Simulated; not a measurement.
Program: an electronic-structure code.

Input:

```yaml
crystal:
  lattice:
    - [-3.612, -3.612, 0.0]
    - [3.612, -3.612, 0.0]
    - [0.0, 0.0, 5.212]
  atoms:
    - { symbol: Zr, position: [0.5145479, 0.5603508, -0.05619958] }
    - { symbol: Zr, position: [-0.00948527, 0.48283611, 0.46533108] }
    - { symbol: O, position: [0.26280087, 0.27319731, 0.17044321] }
    - { symbol: O, position: [0.23013773, 0.24928502, 0.69774991] }
    - { symbol: O, position: [0.19439248, 0.74723418, 0.18749673] }
    - { symbol: O, position: [0.29704105, 0.74726564, 0.71881964] }
    - { symbol: Zr, position: [-0.01044818, 0.01971818, 0.01534145] }
    - { symbol: Zr, position: [0.52145967, 0.04777359, 0.50360764] }
    - { symbol: O, position: [0.72518143, 0.77472832, 0.1952512] }
    - { symbol: O, position: [0.82003322, 0.82584287, 0.69858465] }
    - { symbol: O, position: [0.75702717, 0.27256797, 0.21799831] }
    - { symbol: O, position: [0.74898309, 0.27344409, 0.69978285] }
basis:
  ecutwfc: 420.0
kpoints:
  mp_grid: { grid: [2, 2, 2] }
hamiltonian:
  xc: pbesol
scf:
  occupations: { method: fermi_dirac, width: 0.17 }
  lower_state_search: "off"
  max_iter: 76
md:
  timestep: 1.5
  n_steps: 25
  ensemble: nvt_langevin
  temperature: 1400.0
  initial_velocities: maxwell_boltzmann
  seed: 325439
  friction: 0.05
  pressure: 1.0
  fix_cell: []
```

Command:

```bash
$ dft run input.yaml --threads 1 --pin off --max-ram 3072MiB --backend cpu --events-out ev --progress --plain --runs-dir out
```

Question: Does this input run?

Answer: The program refused the input.

```
Error: 2 input errors — fix all and re-run
  1. invalid value for `md.pressure`: only applies to ensemble: npt_langevin — drop it or switch ensemble
  2. invalid value for `md.fix_cell`: only applies to ensemble: npt_langevin — drop it or switch ensemble
```

Timing: the PBEsol dynamics run behind this (12 atoms in its input) lasted 0.02 s of wall time on one thread of Arm Neoverse V1. The host was shared, so the time is rough. The program was a development build.
